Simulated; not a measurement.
# ZrAu4: a trial structure relaxed

Where does ZrAu4 go from the start given, structure listed in a database for this formula (Pnma, No. 62)?

Method: DFT PBE, scalar-relativistic, plane waves, PAW.

### 1 Starting point

It takes space group Pnma (No. 62, orthorhombic). Conventional cell: a = 5.079 Å, b = 4.931 Å, c = 14.453 Å, α = 90.00°, β = 90.00°, γ = 90.00°. Zr (site symmetry m) is surrounded by 12 Au at 2.88 to 3.00 Å. Au (site symmetry m) is surrounded by 3 Zr at 2.90 to 2.95 Å and 9 Au at 2.90 to 3.01 Å. Around Au (site symmetry m) lie 9 Au at 2.81 to 3.01 Å and 3 Zr at 2.88 to 2.94 Å. Around Au (site symmetry m) lie 10 Au at 2.81 to 3.00 Å and 2 Zr at 2.97 Å. Au (site symmetry m) is surrounded by 8 Au at 2.84 to 3.00 Å and 4 Zr at 2.88 to 3.00 Å.

Coordinates:

```cif
data_structure
_symmetry_space_group_name_H-M 'P 1'
_symmetry_Int_Tables_number 1
_cell_length_a 5.0794
_cell_length_b 4.9308
_cell_length_c 14.4529
_cell_angle_alpha 90.000
_cell_angle_beta 90.000
_cell_angle_gamma 90.000
_cell_volume 361.98
loop_
_atom_site_label
_atom_site_type_symbol
_atom_site_fract_x
_atom_site_fract_y
_atom_site_fract_z
_atom_site_occupancy
Zr1 Zr 0.15528 0.25000 0.59810 1
Zr2 Zr 0.84472 0.75000 0.40190 1
Zr3 Zr 0.65528 0.25000 0.90190 1
Zr4 Zr 0.34472 0.75000 0.09810 1
Au1 Au 0.34504 0.75000 0.29850 1
Au2 Au 0.65496 0.25000 0.70150 1
Au3 Au 0.84504 0.75000 0.20150 1
Au4 Au 0.15496 0.25000 0.79850 1
Au5 Au 0.33876 0.75000 0.89918 1
Au6 Au 0.66124 0.25000 0.10082 1
Au7 Au 0.83876 0.75000 0.60082 1
Au8 Au 0.16124 0.25000 0.39918 1
Au9 Au 0.32103 0.75000 0.69617 1
Au10 Au 0.67897 0.25000 0.30383 1
Au11 Au 0.82103 0.75000 0.80383 1
Au12 Au 0.17897 0.25000 0.19617 1
Au13 Au 0.16043 0.25000 0.99975 1
Au14 Au 0.83957 0.75000 0.00025 1
Au15 Au 0.66043 0.25000 0.50025 1
Au16 Au 0.33957 0.75000 0.49975 1
```

### 2 Quick check of gap, pressure and forces

input.yaml

```yaml
crystal:
  lattice:
    - [5.07944016, 0.0, 0.0]
    - [0.0, 4.93081182, 0.0]
    - [0.0, 0.0, 14.45290451]
  atoms:
    - { symbol: Zr, position: [0.15528054, 0.25, 0.59810112] }
    - { symbol: Zr, position: [0.84471946, 0.75, 0.40189888] }
    - { symbol: Zr, position: [0.65528054, 0.25, 0.90189888] }
    - { symbol: Zr, position: [0.34471946, 0.75, 0.09810112] }
    - { symbol: Au, position: [0.34503937, 0.75, 0.29850288] }
    - { symbol: Au, position: [0.65496063, 0.25, 0.70149712] }
    - { symbol: Au, position: [0.84503937, 0.75, 0.20149712] }
    - { symbol: Au, position: [0.15496063, 0.25, 0.79850288] }
    - { symbol: Au, position: [0.33876016, 0.75, 0.89918144] }
    - { symbol: Au, position: [0.66123984, 0.25, 0.10081856] }
    - { symbol: Au, position: [0.83876016, 0.75, 0.60081856] }
    - { symbol: Au, position: [0.16123984, 0.25, 0.39918144] }
    - { symbol: Au, position: [0.32103477, 0.75, 0.69616917] }
    - { symbol: Au, position: [0.67896523, 0.25, 0.30383083] }
    - { symbol: Au, position: [0.82103477, 0.75, 0.80383083] }
    - { symbol: Au, position: [0.17896523, 0.25, 0.19616917] }
    - { symbol: Au, position: [0.16042957, 0.25, 0.999746] }
    - { symbol: Au, position: [0.83957043, 0.75, 0.000254] }
    - { symbol: Au, position: [0.66042957, 0.25, 0.500254] }
    - { symbol: Au, position: [0.33957043, 0.75, 0.499746] }
basis:
  ecutwfc: 420
kpoints:
  mp_grid: { grid: [4, 4, 2] }
hamiltonian:
  xc: pbe
scf:
  occupations: { method: gaussian, width: 0.1 }
  lower_state_search: "off"
output:
  forces: true
  stress: true
  eigenvalues: true
```

On the command line:

```console
$ dft run input.yaml --threads 4 --pin off --max-ram 10240MiB --backend cpu --events-out ev --progress --plain --runs-dir out
```

Output:

```text
[... 33 lines left out ...]
SCF 1 converged in 8 iterations: F = -227133.521976 eV  dr2 = 2.19e-8
SCF converged after 8 iterations
Free energy (F): -227133.521976 eV
Harris-Foulkes:  -227133.521976 eV  (|F-HF|=7.92e-9)
Internal energy: -227133.497760 eV  (E = F + TS)
E sigma→0 (E₀):  -227133.509868 eV
Entropy (-TS):   -0.024216 eV (-1.211 meV/atom)
Fermi energy:    19.571064 eV
--- Per-component energies (eV) ---
  E_band       = -3961.075510
  E_kinetic    = 11002.860080
  E_local      = -31924.854044  (includes V_loc(G=0)·N_el)
  E_nonlocal   = 1475.631531
  E_hartree    = 13377.604739
  E_xc         = -4306.346167
  E_vxc        = -5183.072394  (∫ρ·V_xc dr)
  E_paw        = -167108.096363  (= ΣΔE_a)
  E_vpaw       = -6086.880755  (= ΣTr[D̂ρ^β])
  E_aug_tail   = 0.022548  (compensation charges beyond the density's cutoff)
  E_ewald      = -49650.320084
  E_smearing   = -0.024216  (= −TS)
  E_closure    = -0.000000  (closes the sum)
  Σ components = -227133.521976   (vs F -227133.521976, Δ=0.00e0)
--- Forces (eV/Å), atoms counted from 1 ---
  atom   1  Zr     0.00685073     0.00000000     0.00778710
  atom   2  Zr    -0.00685073     0.00000000    -0.00778710
  atom   3  Zr     0.00685073     0.00000000    -0.00778710
  atom   4  Zr    -0.00685073     0.00000000     0.00778710
  atom   5  Au    -0.02022299     0.00000000     0.02929522
  atom   6  Au     0.02022299     0.00000000    -0.02929522
  atom   7  Au    -0.02022299     0.00000000    -0.02929522
  atom   8  Au     0.02022299     0.00000000     0.02929522
  atom   9  Au    -0.01183107     0.00000000    -0.02677414
  atom  10  Au     0.01183107     0.00000000     0.02677414
  atom  11  Au    -0.01183107     0.00000000     0.02677414
  atom  12  Au     0.01183107     0.00000000    -0.02677414
  atom  13  Au     0.03986499     0.00000000     0.05992871
  atom  14  Au    -0.03986499     0.00000000    -0.05992871
  atom  15  Au     0.03986499     0.00000000    -0.05992871
  atom  16  Au    -0.03986499     0.00000000     0.05992871
  atom  17  Au    -0.00253208     0.00000000    -0.00539572
  atom  18  Au     0.00253208     0.00000000     0.00539572
  atom  19  Au    -0.00253208     0.00000000     0.00539572
  atom  20  Au     0.00253208     0.00000000    -0.00539572
  max |Σ_I F_I| component: 5.20e-18 eV/Å
--- Stress (GPa, compression-positive) ---
        2.822597       0.000000       0.000000
        0.000000       2.195309       0.000000
        0.000000       0.000000       3.191946
  P = ⅓ Tr σ = 2.7366 GPa (27.366 kbar)
--- Band table (eV; the first three rows and the last of 18) ---
  k-point 0: bands = ["-86.6997", "-86.6997", "-86.6970", "-86.6970", "-86.5227", "-86.5227", "-86.5226", "-86.5226", "-86.4121", "-86.4121", "-86.4084", "-86.4084", "-86.1738", "-86.1738", "-86.1714", "-86.1714", "-38.1703", "-38.1703", "-38.1529", "-38.1528", "-38.1311", "-38.1311", "-38.1135", "-38.1127", "-38.1065", "-38.1064", "-38.0724", "-38.0724", "-37.9684", "-37.9651", "-37.9637", "-37.9596", "-37.9556", "-37.9549", "-37.9546", "-37.9540", "-37.9397", "-37.9393", "-37.9387", "-37.9387", "-37.9065", "-37.9065", "-37.8873", "-37.8863", "-37.8696", "-37.8695", "-37.8269", "-37.8269", "-37.7751", "-37.7751", "-37.7483", "-37.7483", "-37.6489", "-37.6489", "-37.6416", "-37.6415", "-37.6374", "-37.6371", "-37.6369", "-37.6369", "-37.5682", "-37.5681", "-37.5294", "-37.5293", "-30.1797", "-30.1790", "-30.1773", "-30.1766", "-8.2322", "-8.2319", "-8.2187", "-8.2185", "-8.2154", "-8.2115", "-8.2022", "-8.2000", "-8.2000", "-8.1983", "-8.1862", "-8.1825", "10.1156", "10.9887", "11.0398", "12.3000", "12.6841", "12.7473", "12.7930", "12.8071", "13.0078", "13.2398", "13.2563", "13.2888", "13.2915", "13.3111", "13.3454", "13.3509", "13.4942", "13.5155", "13.5804", "13.5970", "13.6105", "13.7175", "13.7549", "13.7884", "13.7980", "13.8336", "13.8730", "13.9057", "13.9457", "14.2429", "14.2637", "14.3548", "14.3850", "14.4620", "14.4647", "14.5080", "14.5096", "14.5389", "14.5456", "14.6448", "14.6479", "14.6763", "14.7112", "14.7204", "14.7221", "14.7237", "14.7266", "14.7890", "14.8672", "14.8798", "14.8891", "14.9008", "15.0098", "15.0969", "15.1215", "15.1261", "15.1580", "15.1788", "15.2105", "15.2239", "15.2797", "15.3976", "15.5285", "15.5663", "15.6780", "15.7104", "15.7268", "15.7804", "15.7908", "15.7994", "15.8938", "15.9257", "15.9995", "16.0052", "16.1681", "16.1703", "16.2538", "16.2750", "16.3021", "16.5096", "16.7513", "16.7840", "16.8140", "16.8654", "17.2538", "17.3664", "17.4390", "17.6976", "18.2598", "18.3955", "18.4521", "19.0192", "19.2948", "19.3512", "19.4153", "19.8955", "20.0392", "20.2760", "20.5137", "20.6368", "20.7201", "20.7231", "20.7789", "20.8146", "20.9313", "20.9461", "21.0691", "21.1068", "21.5643", "21.7045", "22.1712", "22.2032", "22.2494", "22.3183", "22.4111", "22.9580", "23.0034", "23.3701", "23.9014", "24.2613", "24.2689", "24.3780", "24.5438", "25.0845", "25.1728", "25.2512", "25.4531", "25.8138", "26.0310", "26.2166", "26.4004", "27.2460"]
  k-point 1: bands = ["-86.6997", "-86.6997", "-86.6970", "-86.6970", "-86.5227", "-86.5227", "-86.5226", "-86.5226", "-86.4121", "-86.4121", "-86.4084", "-86.4084", "-86.1738", "-86.1738", "-86.1714", "-86.1714", "-38.1703", "-38.1703", "-38.1529", "-38.1529", "-38.1311", "-38.1311", "-38.1131", "-38.1131", "-38.1064", "-38.1064", "-38.0724", "-38.0724", "-37.9674", "-37.9674", "-37.9610", "-37.9610", "-37.9553", "-37.9553", "-37.9542", "-37.9542", "-37.9395", "-37.9395", "-37.9387", "-37.9387", "-37.9065", "-37.9065", "-37.8868", "-37.8868", "-37.8695", "-37.8695", "-37.8269", "-37.8269", "-37.7751", "-37.7751", "-37.7483", "-37.7483", "-37.6489", "-37.6489", "-37.6416", "-37.6416", "-37.6373", "-37.6373", "-37.6369", "-37.6369", "-37.5681", "-37.5681", "-37.5293", "-37.5293", "-30.1794", "-30.1794", "-30.1769", "-30.1769", "-8.2320", "-8.2320", "-8.2186", "-8.2186", "-8.2136", "-8.2136", "-8.2014", "-8.2014", "-8.1988", "-8.1988", "-8.1842", "-8.1842", "10.3528", "10.3528", "11.9417", "11.9417", "12.4821", "12.4821", "12.8650", "12.8650", "13.1039", "13.1039", "13.2600", "13.2600", "13.2984", "13.2984", "13.4027", "13.4027", "13.4094", "13.4094", "13.5120", "13.5120", "13.7809", "13.7809", "13.8613", "13.8613", "13.9281", "13.9281", "14.0330", "14.0330", "14.1464", "14.1464", "14.1685", "14.1685", "14.3029", "14.3029", "14.4390", "14.4390", "14.5324", "14.5324", "14.5367", "14.5367", "14.6667", "14.6667", "14.7149", "14.7149", "14.7284", "14.7284", "14.7878", "14.7878", "14.8673", "14.8673", "14.8681", "14.8681", "15.0209", "15.0209", "15.1587", "15.1587", "15.1915", "15.1915", "15.2412", "15.2412", "15.4360", "15.4360", "15.4814", "15.4814", "15.7209", "15.7209", "15.7416", "15.7416", "15.8471", "15.8471", "15.9862", "15.9862", "16.0511", "16.0511", "16.1392", "16.1392", "16.2628", "16.2628", "16.3160", "16.3160", "16.6809", "16.6809", "16.8410", "16.8410", "17.3643", "17.3643", "17.5172", "17.5172", "18.2635", "18.2635", "18.7028", "18.7028", "19.3747", "19.3747", "19.6540", "19.6540", "20.0928", "20.0928", "20.5791", "20.5791", "20.6479", "20.6479", "20.9375", "20.9375", "21.0660", "21.0660", "21.2407", "21.2407", "21.4687", "21.4687", "21.7238", "21.7238", "22.5659", "22.5659", "22.9408", "22.9408", "23.6039", "23.6039", "23.9696", "23.9696", "24.0464", "24.0464", "24.5957", "24.5957", "24.9467", "24.9467", "25.7551", "25.7551", "26.2789", "26.2789", "26.7333", "26.7333"]
  k-point 2: bands = ["-86.6993", "-86.6993", "-86.6974", "-86.6974", "-86.5227", "-86.5226", "-86.5226", "-86.5226", "-86.4121", "-86.4121", "-86.4084", "-86.4084", "-86.1738", "-86.1738", "-86.1714", "-86.1714", "-38.1701", "-38.1701", "-38.1605", "-38.1605", "-38.1212", "-38.1206", "-38.1098", "-38.1095", "-38.1091", "-38.1088", "-38.0763", "-38.0762", "-37.9670", "-37.9650", "-37.9630", "-37.9599", "-37.9564", "-37.9557", "-37.9551", "-37.9548", "-37.9398", "-37.9395", "-37.9392", "-37.9391", "-37.9074", "-37.9074", "-37.8869", "-37.8862", "-37.8694", "-37.8693", "-37.8268", "-37.8268", "-37.7681", "-37.7681", "-37.7509", "-37.7509", "-37.6468", "-37.6468", "-37.6466", "-37.6464", "-37.6388", "-37.6388", "-37.6374", "-37.6371", "-37.5659", "-37.5658", "-37.5297", "-37.5296", "-30.1790", "-30.1783", "-30.1773", "-30.1767", "-8.2356", "-8.2354", "-8.2286", "-8.2282", "-8.2057", "-8.2024", "-8.2007", "-8.1990", "-8.1986", "-8.1974", "-8.1874", "-8.1840", "10.5929", "11.3955", "11.4712", "12.2840", "12.4755", "12.7663", "12.7879", "12.8802", "13.0329", "13.0647", "13.1143", "13.3110", "13.3129", "13.3645", "13.4805", "13.4860", "13.5339", "13.5379", "13.5903", "13.6655", "13.7146", "13.7709", "13.7729", "13.8178", "13.8358", "13.9220", "13.9774", "14.0001", "14.0165", "14.0170", "14.0740", "14.0902", "14.1005", "14.2619", "14.3169", "14.3279", "14.4216", "14.4278", "14.4306", "14.4626", "14.5099", "14.5300", "14.5977", "14.6274", "14.6524", "14.6580", "14.6910", "14.8307", "14.8802", "14.8963", "14.9299", "14.9429", "14.9968", "15.0832", "15.1125", "15.1652", "15.1827", "15.2189", "15.2420", "15.2918", "15.3347", "15.5030", "15.5162", "15.6648", "15.7489", "15.7552", "15.8126", "15.9116", "15.9342", "15.9466", "15.9957", "16.0383", "16.0423", "16.2252", "16.2392", "16.2526", "16.2832", "16.3213", "16.4113", "16.4451", "16.4756", "16.5111", "16.5604", "16.7587", "16.8127", "17.2619", "17.4070", "17.5713", "17.8752", "17.9685", "18.2742", "18.7375", "18.9503", "19.2206", "19.5205", "19.5880", "19.6746", "20.0199", "20.0358", "20.2808", "20.3218", "20.4928", "20.6374", "20.8728", "20.9334", "21.2413", "21.3474", "21.3807", "21.9378", "21.9454", "22.0237", "22.3088", "22.3528", "22.3699", "22.4713", "23.0464", "23.1465", "23.4484", "23.9430", "24.2476", "24.5071", "24.6672", "25.2657", "25.3145", "25.5058", "25.6143", "25.7067", "25.7847", "25.8141", "25.9156", "26.3100", "27.0723"]
  k-point 17: bands = ["-86.6984", "-86.6984", "-86.6984", "-86.6984", "-86.5226", "-86.5226", "-86.5226", "-86.5226", "-86.4103", "-86.4103", "-86.4103", "-86.4103", "-86.1726", "-86.1726", "-86.1726", "-86.1726", "-38.1656", "-38.1656", "-38.1656", "-38.1656", "-38.1183", "-38.1183", "-38.1183", "-38.1183", "-38.0890", "-38.0890", "-38.0890", "-38.0890", "-37.9635", "-37.9635", "-37.9635", "-37.9635", "-37.9561", "-37.9561", "-37.9561", "-37.9561", "-37.9390", "-37.9390", "-37.9390", "-37.9390", "-37.8985", "-37.8985", "-37.8985", "-37.8985", "-37.8466", "-37.8466", "-37.8466", "-37.8466", "-37.7572", "-37.7572", "-37.7572", "-37.7572", "-37.6493", "-37.6493", "-37.6493", "-37.6493", "-37.6379", "-37.6379", "-37.6379", "-37.6379", "-37.5484", "-37.5484", "-37.5484", "-37.5484", "-30.1769", "-30.1769", "-30.1769", "-30.1769", "-8.2368", "-8.2368", "-8.2368", "-8.2368", "-8.2029", "-8.2029", "-8.2029", "-8.2029", "-8.1899", "-8.1899", "-8.1899", "-8.1899", "12.6015", "12.6015", "12.6015", "12.6015", "12.7629", "12.7629", "12.7629", "12.7629", "12.8857", "12.8857", "12.8857", "12.8857", "12.9648", "12.9648", "12.9648", "12.9648", "13.3174", "13.3174", "13.3174", "13.3174", "13.5320", "13.5320", "13.5320", "13.5320", "13.6357", "13.6357", "13.6357", "13.6357", "13.9227", "13.9227", "13.9227", "13.9227", "13.9733", "13.9733", "13.9733", "13.9733", "14.2076", "14.2076", "14.2076", "14.2076", "14.5305", "14.5305", "14.5305", "14.5305", "15.0112", "15.0112", "15.0112", "15.0112", "15.2844", "15.2844", "15.2844", "15.2844", "15.4258", "15.4258", "15.4258", "15.4258", "15.5038", "15.5038", "15.5038", "15.5038", "15.7180", "15.7180", "15.7180", "15.7180", "15.9806", "15.9806", "15.9806", "15.9806", "16.1797", "16.1797", "16.1797", "16.1797", "16.3175", "16.3175", "16.3175", "16.3175", "16.6484", "16.6484", "16.6484", "16.6484", "16.8164", "16.8164", "16.8164", "16.8164", "17.1012", "17.1012", "17.1012", "17.1012", "17.5395", "17.5395", "17.5395", "17.5395", "17.9265", "17.9265", "17.9265", "17.9265", "19.5854", "19.5854", "19.5854", "19.5854", "20.7867", "20.7867", "20.7867", "20.7867", "21.1871", "21.1871", "21.1871", "21.1871", "21.3466", "21.3466", "21.3466", "21.3466", "21.7343", "21.7343", "21.7343", "21.7343", "22.1926", "22.1926", "22.1926", "22.1926", "24.7817", "24.7817", "24.7818", "24.7818", "27.0457", "27.0457", "27.0457", "27.0457", "28.1860", "28.1860", "28.1860", "28.1860"]
```

Run time: 11 s. Hardware: 4 threads of Intel Xeon 6975P-C (Granite Rapids), shared host; peak memory 2.1 GiB.

From the probe: pressure 2.7 GPa, largest force 0.07 eV/Å, gap on this mesh none (metal). The gap decides the next run's mesh: 8×8×4 points.

(Continued in part 2 of 2.)
